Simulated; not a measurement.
# BaAgGe: the cost of one run

Method: DFT PBE, scalar-relativistic, plane waves, PAW.

### 1 Starting point

Symmetry: P-6m2, No. 187, hexagonal system. Conventional cell: a = 4.384 Å, b = 4.384 Å, c = 4.798 Å, α = 90.00°, β = 90.00°, γ = 120.00°. Ba (site symmetry -6m2) is surrounded by 6 As at 3.49 Å and 6 Pd at 3.49 Å. As (site symmetry -6m2) has 3 Pd at 2.53 Å and 6 Ba at 3.49 Å as nearest neighbours. Pd (site symmetry -6m2) has 3 As at 2.53 Å as nearest neighbours.

Structure file:

```cif
data_structure
_symmetry_space_group_name_H-M 'P 1'
_symmetry_Int_Tables_number 1
_cell_length_a 4.3839
_cell_length_b 4.3839
_cell_length_c 4.7984
_cell_angle_alpha 90.000
_cell_angle_beta 90.000
_cell_angle_gamma 120.000
_cell_volume 79.86
loop_
_atom_site_label
_atom_site_type_symbol
_atom_site_fract_x
_atom_site_fract_y
_atom_site_fract_z
_atom_site_occupancy
Ba1 Ba 0.00000 0.00000 0.00000 1
As1 As 0.66667 0.33333 0.50000 1
Pd1 Pd 0.33333 0.66667 0.50000 1
```

It goes back to an entry of the Materials Project, which need not be the stable form.

It is the result of an earlier relaxation at this level (volume 26.62 Å³/atom; gap on the mesh: none (metal)).

### 2 Swap As → Ge, Pd → Ag

BaAgGe starts from the relaxed positions of BaAsPd, with all lengths scaled by 1.010, a guess from tabulated radii.

### 3 Quick check of gap, pressure and forces (BaAgGe)

File input.yaml:

```yaml
crystal:
  lattice:
    - [4.4286301672, 0.0, 0.0]
    - [-2.2143150836, 3.8353062287, 0.0]
    - [0.0, 0.0, 4.8473623134]
  atoms:
    - { symbol: Ba, position: [0.0, 0.0, 0.0] }
    - { symbol: Ge, position: [0.6666666667, 0.3333333333, 0.5] }
    - { symbol: Ag, position: [0.3333333333, 0.6666666667, 0.5] }
basis:
  ecutwfc: 420
kpoints:
  mp_grid: { grid: [6, 6, 4] }
hamiltonian:
  xc: pbe
scf:
  occupations: { method: gaussian, width: 0.1 }
output:
  forces: true
  stress: true
  eigenvalues: true
```

What time and memory should one allow on 1 thread of an Arm CPU, shared host?

About 5.2 s, with a peak of 0.34 GiB.
